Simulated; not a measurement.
**CH4F2MoO3: single points with varied inputs**

Aim: run CH4F2MoO3 under a spread of inputs, and see what each costs and gives.

Method: the settings change from run to run; program: unnamed code, Gaussian basis.

**1. The molecule**

An earlier PBE0-D4 in a triple-zeta def2 set relaxation fixed the geometry. Mo takes a core potential in def2 sets; no spin-orbit term is included.

SMILES `C[O][Mo](=[O])([OH])([F])[F]`, 11 atoms, charge 0, spin multiplicity 1.

Atoms are counted from 1 here; the program's logs count them from 0.

Bond lengths: C1–O2 1.399 Å, C1–H8 1.094 Å, C1–H9 1.095 Å, C1–H10 1.091 Å, O2–Mo3 1.828 Å, Mo3–O4 1.654 Å, Mo3–O5 1.898 Å, Mo3–F6 1.871 Å, Mo3–F7 1.854 Å, O5–H11 0.963 Å. Angles: O2–C1–H8 110.1°, O2–C1–H9 108.6°, O2–C1–H10 108.8°, H8–C1–H9 109.5°, H8–C1–H10 109.7°, H9–C1–H10 110.1°, C1–O2–Mo3 137.0°, O2–Mo3–O4 102.5°, O2–Mo3–O5 83.7°, O2–Mo3–F6 155.2°, O2–Mo3–F7 92.5°, O4–Mo3–O5 111.3°, O4–Mo3–F6 101.6°, O4–Mo3–F7 110.8°, O5–Mo3–F6 81.7°, O5–Mo3–F7 137.6°, F6–Mo3–F7 84.8°, Mo3–O5–H11 114.6°.

**2. LC-wPBE/def2-SVPD**

Set apart from the defaults: charge -1, multiplicity 2, a point charge of 1.00 e beside it, the search for lower states set to off.

Contents of in.yaml:

```yaml
crystal:
  periodic: [false, false, false]
  atoms:
    - {symbol: C, position_ang: [0.501120, -1.776857, -0.090079]}
    - {symbol: O, position_ang: [-0.390170, -0.833743, 0.433560]}
    - {symbol: Mo, position_ang: [-0.532812, 0.988192, 0.481401]}
    - {symbol: O, position_ang: [-2.155524, 1.213840, 0.707076]}
    - {symbol: O, position_ang: [-0.104071, 0.862727, -1.363031]}
    - {symbol: F, position_ang: [0.057236, 2.744615, 0.222807]}
    - {symbol: F, position_ang: [0.376508, 1.097576, 2.092947]}
    - {symbol: H, position_ang: [1.404537, -1.822267, 0.525045]}
    - {symbol: H, position_ang: [0.767430, -1.477744, -1.109548]}
    - {symbol: H, position_ang: [0.014631, -2.753249, -0.101091]}
    - {symbol: H, position_ang: [0.126417, 1.699909, -1.778586]}
basis:
  gaussian: {orbitals: def2-SVPD, point_charges: [{charge: 1.00, position_ang: [4.868, -0.564, 0.874]}]}
total_charge: -1
magnetization: {spin_polarized: true, initial_magnetization: 1}
hamiltonian: {xc: {name: LC-wPBE}}
scf: {lower_state_search: off}
output: {forces: true}
```

The run is started by

```
> dft run in.yaml --threads 4 --pin off --events-out ev --progress --plain --max-ram 11315MiB
```

The log of the run, shortened:

```text
Functional definition: LC-wPBE
  name "LC-wPBE"
  cite "Vydrov & Scuseria, J. Chem. Phys. 125, 234109 (2006) doi:10.1063/1.2409292"
  cite "Heyd & Scuseria, J. Chem. Phys. 120, 7274 (2004) doi:10.1063/1.1668634"
  cite "Ernzerhof & Perdew, J. Chem. Phys. 109, 3313 (1998) doi:10.1063/1.476928"
  cite "Perdew, Burke & Ernzerhof, Phys. Rev. Lett. 77, 3865 (1996) doi:10.1103/PhysRevLett.77.3865"
  parent pbe
[...]
1656 factors; their error is unknown
747 factors; integrals over basis functions are off by at most 3.6e-5 eV
[...]
mean field -14526.71927858 eV, -533.8470869238 hartree, gradient 8.1e-6 eV, S^2 0.753560; 0 other end points of the search recorded, 0 dependent functions left out
[...]
reference -14526.71927859 eV, -533.8470869242 hartree; 34, 33 occupied and 167, 168 virtual orbitals, 1656 factors
Total energy: -14526.71927859 eV, -533.8470869242 hartree
Atom 0 at     0.501120    -1.776857    -0.090079 Å, force    -1.346646     1.324795     0.092573 eV/Å
Atom 1 at    -0.390170    -0.833743     0.433560 Å, force     1.469570    -4.506227     0.346894 eV/Å
Atom 2 at    -0.532812     0.988192     0.481401 Å, force    -3.587930     2.410940    -1.057318 eV/Å
Atom 3 at    -2.155524     1.213840     0.707076 Å, force    -0.504207    -0.102883     0.121280 eV/Å
Atom 4 at    -0.104071     0.862727    -1.363031 Å, force     0.860113    -0.443611    -1.655257 eV/Å
Atom 5 at     0.057236     2.744615     0.222807 Å, force     1.215919     2.134702    -0.082000 eV/Å
Atom 6 at     0.376508     1.097576     2.092947 Å, force     1.719169    -0.258741     2.117474 eV/Å
Atom 7 at     1.404537    -1.822267     0.525045 Å, force     0.536018    -0.214658     0.336064 eV/Å
Atom 8 at     0.767430    -1.477744    -1.109548 Å, force     0.183375    -0.113812    -0.348007 eV/Å
Atom 9 at     0.014631    -2.753249    -0.101091 Å, force     0.045447    -0.394059    -0.032003 eV/Å
Atom 10 at     0.126417     1.699909    -1.778586 Å, force    -0.179326     0.063530     0.159979 eV/Å
Dipole moment:     0.055551    -0.312056    -0.336306 e Å
Checks for a lower state left out: stability, starts, cluster_reference, orbital_swaps, neighbouring_geometries, increment
```

Wall time 6.5 s (4 threads of Arm Neoverse V2, shared host); peak memory 0.54 GiB.

Largest force 4.752 eV/Å, ⟨S²⟩ 0.754.

**3. revPBE0/def2-mTZVP**

Options: D3(BJ) with three-body dispersion, the search for lower states set to light.

Edit in.yaml of step 2 so:

```diff
@@ -15,7 +15,5 @@
 basis:
-  gaussian: {orbitals: def2-SVPD, point_charges: [{charge: 1.00, position_ang: [4.868, -0.564, 0.874]}]}
-total_charge: -1
-magnetization: {spin_polarized: true, initial_magnetization: 1}
-hamiltonian: {xc: {name: LC-wPBE}}
-scf: {lower_state_search: off}
+  gaussian: {orbitals: def2-mTZVP}
+hamiltonian: {xc: {name: revPBE0}, dispersion: d3bjatm}
+scf: {lower_state_search: light}
 output: {forces: true}
```

Launched as before.

The log of the run, shortened:

```text
Functional definition: revPBE0
  name "revPBE0"
  cite "Zhang & Yang, Phys. Rev. Lett. 80, 890 (1998) doi:10.1103/PhysRevLett.80.890"
  cite "Adamo & Barone, J. Chem. Phys. 110, 6158 (1999) doi:10.1063/1.478522"
  cite "Perdew, Burke & Ernzerhof, Phys. Rev. Lett. 77, 3865 (1996) doi:10.1103/PhysRevLett.77.3865"
[...]
1480 factors; their error is unknown
[...]
mean field -14535.94485797 eV, -534.1861207131 hartree, gradient 1.3e-5 eV, S^2 0.000000; 0 other end points of the search recorded, 0 dependent functions left out
[...]
reference -14535.94491904 eV, -534.1861229572 hartree; 33, 33 occupied and 141, 141 virtual orbitals, 1480 factors
Total energy: -14536.48247088 eV, -534.2058776232 hartree
Atom 0 at     0.501120    -1.776857    -0.090079 Å, force     0.167360    -0.085355    -0.094834 eV/Å
Atom 1 at    -0.390170    -0.833743     0.433560 Å, force    -0.198872    -0.578950     0.102814 eV/Å
Atom 2 at    -0.532812     0.988192     0.481401 Å, force     0.195904    -0.119310    -0.082838 eV/Å
Atom 3 at    -2.155524     1.213840     0.707076 Å, force    -0.887010     0.105470     0.116943 eV/Å
Atom 4 at    -0.104071     0.862727    -1.363031 Å, force     0.068917    -0.176192    -0.575488 eV/Å
Atom 5 at     0.057236     2.744615     0.222807 Å, force     0.228982     0.705327    -0.120508 eV/Å
Atom 6 at     0.376508     1.097576     2.092947 Å, force     0.360108     0.042463     0.657588 eV/Å
Atom 7 at     1.404537    -1.822267     0.525045 Å, force     0.013255    -0.003774    -0.008639 eV/Å
Atom 8 at     0.767430    -1.477744    -1.109548 Å, force     0.009119    -0.018451     0.013276 eV/Å
Atom 9 at     0.014631    -2.753249    -0.101091 Å, force     0.002466    -0.007547    -0.003911 eV/Å
Atom 10 at     0.126417     1.699909    -1.778586 Å, force     0.039773     0.136318    -0.004404 eV/Å
Dipole moment:     0.324767    -0.583238    -0.393591 e Å
```

Run time: 3.8 s. Hardware: 4 threads of Arm Neoverse V2, shared host; peak memory 0.51 GiB.

Largest force 0.901 eV/Å, dipole 3.72 D.

**4. PBE0-DH/ANO-RCC-VTZP**

Set apart from the defaults: coordinates scaled by 0.96.

Contents of in.yaml:

```yaml
crystal:
  periodic: [false, false, false]
  atoms:
    - {symbol: C, position_ang: [0.481075, -1.705783, -0.086476]}
    - {symbol: O, position_ang: [-0.374563, -0.800393, 0.416217]}
    - {symbol: Mo, position_ang: [-0.511499, 0.948665, 0.462145]}
    - {symbol: O, position_ang: [-2.069303, 1.165286, 0.678793]}
    - {symbol: O, position_ang: [-0.099908, 0.828218, -1.308510]}
    - {symbol: F, position_ang: [0.054946, 2.634830, 0.213895]}
    - {symbol: F, position_ang: [0.361447, 1.053673, 2.009229]}
    - {symbol: H, position_ang: [1.348355, -1.749377, 0.504043]}
    - {symbol: H, position_ang: [0.736733, -1.418634, -1.065166]}
    - {symbol: H, position_ang: [0.014046, -2.643119, -0.097047]}
    - {symbol: H, position_ang: [0.121360, 1.631913, -1.707443]}
basis:
  gaussian: {orbitals: ANO-RCC-VTZP}
hamiltonian: {xc: {name: PBE0-DH}}
output: {forces: true}
```

Launched as before.

The log of the run, shortened:

```text
Functional definition: PBE0-DH
  name "PBE0-DH"
  cite "Brémond & Adamo, J. Chem. Phys. 135, 024106 (2011) doi:10.1063/1.3604569"
  cite "Perdew, Burke & Ernzerhof, Phys. Rev. Lett. 77, 3865 (1996) doi:10.1103/PhysRevLett.77.3865"
[...]
1925 factors; integrals over basis functions are off by at most 1.1e-3 eV
[...]
mean field -122825.60132880 eV, -4513.7575946506 hartree, gradient 5.0e-6 eV, S^2 0.000000; 0 other end points of the search recorded, 0 dependent functions left out
20 core orbitals not correlated: weight in the atoms' cores, before any rotation towards them, 1.000 or more for the frozen orbitals, at most 0.000 for the correlated occupied ones
reference -122825.60136890 eV, -4513.7575961243 hartree; 27, 27 occupied and 257, 257 virtual orbitals, 1925 factors
second order -67.99442578 eV of doubles, -0.00000000 eV of singles
[...]
Atom 1 at    -0.374563    -0.800393     0.416217 Å, force    -1.093207    -1.333052     0.721756 eV/Å
Atom 2 at    -0.511499     0.948665     0.462145 Å, force     1.481793    -0.022204     0.179414 eV/Å
Atom 3 at    -2.069303     1.165286     0.678793 Å, force    -4.733346     0.676461     0.654542 eV/Å
Atom 4 at    -0.099908     0.828218    -1.308510 Å, force     0.142213    -1.704794    -1.743839 eV/Å
Atom 5 at     0.054946     2.634830     0.213895 Å, force     0.845532     2.543197    -0.346427 eV/Å
Atom 6 at     0.361447     1.053673     2.009229 Å, force     1.363344     0.155930     2.414423 eV/Å
Atom 7 at     1.348355    -1.749377     0.504043 Å, force     1.319859    -0.156722     0.799781 eV/Å
Atom 8 at     0.736733    -1.418634    -1.065166 Å, force     0.437186     0.312540    -1.443046 eV/Å
Atom 9 at     0.014046    -2.643119    -0.097047 Å, force    -0.552354    -1.480799    -0.086526 eV/Å
Atom 10 at     0.121360     1.631913    -1.707443 Å, force     0.494563     1.607444    -1.006601 eV/Å
Dipole moment:     0.323346    -0.503772    -0.334365 e Å
```

Wall time 76 s (4 threads of Arm Neoverse V2, shared host); peak memory 1.9 GiB.

Largest force 4.826 eV/Å, dipole 3.29 D.

**5. BHLYP/def2-SVP**

Set apart from the defaults: atoms shaken by 0.15 Å, density fitting with def2-universal-jkfit, finite nuclei, D3(BJ) with three-body dispersion, high accuracy.

Contents of in.yaml:

```yaml
crystal:
  periodic: [false, false, false]
  atoms:
    - {symbol: C, position_ang: [0.547609, -1.842526, -0.250584]}
    - {symbol: O, position_ang: [-0.337861, -0.673539, 0.229550]}
    - {symbol: Mo, position_ang: [-0.404909, 1.201335, 0.480487]}
    - {symbol: O, position_ang: [-2.459197, 1.163862, 0.825311]}
    - {symbol: O, position_ang: [-0.045688, 0.924914, -1.455657]}
    - {symbol: F, position_ang: [0.116019, 2.792585, 0.211813]}
    - {symbol: F, position_ang: [0.246186, 1.059743, 2.045176]}
    - {symbol: H, position_ang: [1.297813, -2.101234, 0.621211]}
    - {symbol: H, position_ang: [0.908843, -1.694163, -1.227527]}
    - {symbol: H, position_ang: [0.061818, -2.935340, 0.032747]}
    - {symbol: H, position_ang: [0.286725, 1.752607, -1.404103]}
basis:
  gaussian: {orbitals: def2-SVP, fitting: {mean_field: def2-universal-jkfit}, nuclear_model: gaussian}
hamiltonian: {xc: {name: BHLYP}, dispersion: d3bjatm}
accuracy: high
output: {forces: true}
```

Launched as before.

The log of the run, shortened:

```text
Functional definition: BHLYP
  name "BHLYP"
  cite "Becke, J. Chem. Phys. 98, 1372 (1993) doi:10.1063/1.464304"
  cite "Becke, Phys. Rev. A 38, 3098 (1988) doi:10.1103/PhysRevA.38.3098"
  cite "Lee, Yang & Parr, Phys. Rev. B 37, 785 (1988) doi:10.1103/PhysRevB.37.785"
[...]
787 factors; integrals over basis functions are off by at most 3.0e-1 eV
[...]
mean field -14511.05067206 eV, -533.2712762550 hartree, gradient 7.6e-8 eV, S^2 0.000000; 0 other end points of the search recorded, 0 dependent functions left out
[...]
reference -14511.05070583 eV, -533.2712774958 hartree; 33, 33 occupied and 102, 102 virtual orbitals, 787 factors
Total energy: -14511.40640962 eV, -533.2843493692 hartree
Atom 0 at     0.547609    -1.842526    -0.250584 Å, force    -2.014836    -1.611593     6.319843 eV/Å
Atom 1 at    -0.337861    -0.673539     0.229550 Å, force     2.309460    -1.403590     0.324091 eV/Å
Atom 2 at    -0.404909     1.201335     0.480487 Å, force   -14.711316   -11.328082    -4.128416 eV/Å
Atom 3 at    -2.459197     1.163862     0.825311 Å, force     8.965025     0.961635    -1.575810 eV/Å
Atom 4 at    -0.045688     0.924914    -1.455657 Å, force    -1.174680    -1.953610     2.489472 eV/Å
Atom 5 at     0.116019     2.792585     0.211813 Å, force     2.059501     5.756640    -0.862233 eV/Å
Atom 6 at     0.246186     1.059743     2.045176 Å, force     2.687304    -0.007761     4.760017 eV/Å
Atom 7 at     1.297813    -2.101234     0.621211 Å, force    -0.435136     1.844978    -2.049903 eV/Å
Atom 8 at     0.908843    -1.694163    -1.227527 Å, force     0.424509     0.230644    -1.208656 eV/Å
Atom 9 at     0.061818    -2.935340     0.032747 Å, force    -0.146449     3.119819    -1.871192 eV/Å
Atom 10 at     0.286725     1.752607    -1.404103 Å, force     2.036619     4.390920    -2.197212 eV/Å
Dipole moment:     1.089076    -0.224016    -0.065907 e Å
```

It took 4.8 s on 4 threads of Arm Neoverse V2, shared host; peak memory 0.32 GiB.

Largest force 19.021 eV/Å, dipole 5.35 D.

**6. HSE06/def2-mTZVP**

Set apart from the defaults: a grid of angular degree 11, D3(BJ) with three-body dispersion.

Contents of in.yaml:

```yaml
crystal:
  periodic: [false, false, false]
  atoms:
    - {symbol: C, position_ang: [0.501120, -1.776857, -0.090079]}
    - {symbol: O, position_ang: [-0.390170, -0.833743, 0.433560]}
    - {symbol: Mo, position_ang: [-0.532812, 0.988192, 0.481401]}
    - {symbol: O, position_ang: [-2.155524, 1.213840, 0.707076]}
    - {symbol: O, position_ang: [-0.104071, 0.862727, -1.363031]}
    - {symbol: F, position_ang: [0.057236, 2.744615, 0.222807]}
    - {symbol: F, position_ang: [0.376508, 1.097576, 2.092947]}
    - {symbol: H, position_ang: [1.404537, -1.822267, 0.525045]}
    - {symbol: H, position_ang: [0.767430, -1.477744, -1.109548]}
    - {symbol: H, position_ang: [0.014631, -2.753249, -0.101091]}
    - {symbol: H, position_ang: [0.126417, 1.699909, -1.778586]}
basis:
  gaussian: {orbitals: def2-mTZVP, final_grid: {core_spheres: 5, valence_spheres: 4, degree: 11}}
hamiltonian: {xc: {name: HSE06}, dispersion: d3bjatm}
output: {forces: true}
```

Launched as before.

The log of the run, shortened:

```text
Functional definition: HSE06
  name "HSE06"
  cite "Heyd, Scuseria & Ernzerhof, J. Chem. Phys. 118, 8207 (2003) doi:10.1063/1.1564060"
  cite "Krukau, Vydrov, Izmaylov & Scuseria, J. Chem. Phys. 125, 224106 (2006) doi:10.1063/1.2404663"
  cite "Heyd & Scuseria, J. Chem. Phys. 120, 7274 (2004) doi:10.1063/1.1668634"
  cite "Ernzerhof & Perdew, J. Chem. Phys. 109, 3313 (1998) doi:10.1063/1.476928"
  cite "Perdew, Burke & Ernzerhof, Phys. Rev. Lett. 77, 3865 (1996) doi:10.1103/PhysRevLett.77.3865"
  parent pbe
[...]
  # The whole range is PBE's own exchange, as in plane waves. The composition of these papers is wPBEh.
[...]
1480 factors; their error is unknown
142 factors; integrals over basis functions are off by at most 4.3e-7 eV
[...]
Atom 1 at    -0.390170    -0.833743     0.433560 Å, force    -0.166686    -0.505085     0.144318 eV/Å
Atom 2 at    -0.532812     0.988192     0.481401 Å, force     0.217490    -0.279695    -0.041119 eV/Å
Atom 3 at    -2.155524     1.213840     0.707076 Å, force    -0.661638     0.067907     0.048563 eV/Å
Atom 4 at    -0.104071     0.862727    -1.363031 Å, force    -0.144027    -0.129538    -0.399572 eV/Å
Atom 5 at     0.057236     2.744615     0.222807 Å, force     0.191318     0.535013    -0.068401 eV/Å
Atom 6 at     0.376508     1.097576     2.092947 Å, force     0.274963     0.102539     0.392610 eV/Å
Atom 7 at     1.404537    -1.822267     0.525045 Å, force    -0.023158     0.006143    -0.009471 eV/Å
Atom 8 at     0.767430    -1.477744    -1.109548 Å, force     0.020054    -0.029264    -0.009415 eV/Å
Atom 9 at     0.014631    -2.753249    -0.101091 Å, force     0.001849    -0.038079    -0.056140 eV/Å
Atom 10 at     0.126417     1.699909    -1.778586 Å, force     0.168532     0.190928    -0.025034 eV/Å
Dipole moment:     0.327851    -0.588992    -0.398320 e Å
```

It took 2.9 s on 4 threads of Arm Neoverse V2, shared host; peak memory 0.52 GiB.

Largest force 0.667 eV/Å, dipole 3.76 D.

(Part 1 of 2 ends here.)
